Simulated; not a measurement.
**PrB: a trial structure relaxed**

Where does this trial cell of PrB go when cell and atoms are let free?

Computed with an electronic-structure code (DFT PBE, scalar-relativistic, plane waves, PAW; 4f electrons in the core of a trivalent norm-conserving potential, unless a step's input says otherwise).

## 1. The structure to begin with

It takes space group F-43m (No. 216, cubic). The conventional cell has a = 4.991 Å, b = 4.991 Å, c = 4.991 Å, α = 90.00°, β = 90.00°, γ = 90.00°. Pr (site symmetry -43m) is surrounded by 4 B at 2.16 Å. B (site symmetry -43m) has 4 Pr at 2.16 Å in its first shell of neighbours.

Coordinates:

```cif
data_structure
_symmetry_space_group_name_H-M 'P 1'
_symmetry_Int_Tables_number 1
_cell_length_a 3.5290
_cell_length_b 3.5290
_cell_length_c 3.5290
_cell_angle_alpha 60.000
_cell_angle_beta 60.000
_cell_angle_gamma 60.000
_cell_volume 31.08
loop_
_atom_site_label
_atom_site_type_symbol
_atom_site_fract_x
_atom_site_fract_y
_atom_site_fract_z
_atom_site_occupancy
Pr1 Pr 0.00000 0.00000 0.00000 1
B1 B 0.25000 0.25000 0.25000 1
```

A structure generator made this guess: species swapped into a database cell of MnS (F-43m, No. 216), with Pr on the Mn sites and B on the S sites. The dimensions are guesses.

## 2. A first look at the guess

The input, input.yaml:

```yaml
crystal:
  lattice:
    - [0.0, 2.49536981, 2.49536981]
    - [2.49536981, 0.0, 2.49536981]
    - [2.49536981, 2.49536981, 0.0]
  atoms:
    - { symbol: Pr, position: [0.0, 0.0, 0.0] }
    - { symbol: B, position: [0.25, 0.25, 0.25] }
basis:
  ecutwfc: 660
kpoints:
  mp_grid: { grid: [6, 6, 6] }
hamiltonian:
  xc: pbe
  pseudopotentials:
    kind: paw
    paw: { Pr: "pseudopotentials/pbe/nc/lanthanide_3plus/Pr.nc.paw" }
scf:
  occupations: { method: gaussian, width: 0.1 }
  lower_state_search: "off"
output:
  forces: true
  stress: true
  eigenvalues: true
```

Run with:

```sh
> dft run input.yaml --threads 1 --pin off --max-ram 2560MiB --backend cpu --events-out ev --progress --plain --runs-dir out
```

What it wrote, shortened:

```text
[...]
SCF converged after 7 iterations
Free energy (F): -1153.741970 eV
[...]
E sigma→0 (E₀):  -1153.740854 eV
Entropy (-TS):   -0.002233 eV (-1.117 meV/atom)
Fermi energy:    13.834464 eV
[...]
--- Forces (eV/Å), atoms counted from 1 ---
  atom   1  Pr    -0.00000000     0.00000000    -0.00000000
  atom   2  B      0.00000000    -0.00000000     0.00000000
[...]
--- Stress (GPa, compression-positive) ---
       59.273989       0.000000      -0.000000
       -0.000000      59.273989       0.000000
       -0.000000       0.000000      59.273989
  P = ⅓ Tr σ = 59.2740 GPa (592.740 kbar)
--- Band table (eV; the first three rows and the last of 16) ---
  k-point 0: bands = ["-20.6854", "-2.0400", "-2.0400", "-2.0400", "7.9023", "12.0230", "12.0230", "12.0230", "18.7631", "18.7631", "19.9869"]
[...]
```

It took 2 s on 1 thread of Intel Xeon at 2.50GHz (Skylake/Cascade Lake), shared host; peak memory 0.29 GiB.

From the probe: pressure 59.3 GPa, largest force 0.00 eV/Å, gap on this mesh none (metal). A cheap, loose relaxation comes first.

(Continued in part 2 of 3.)
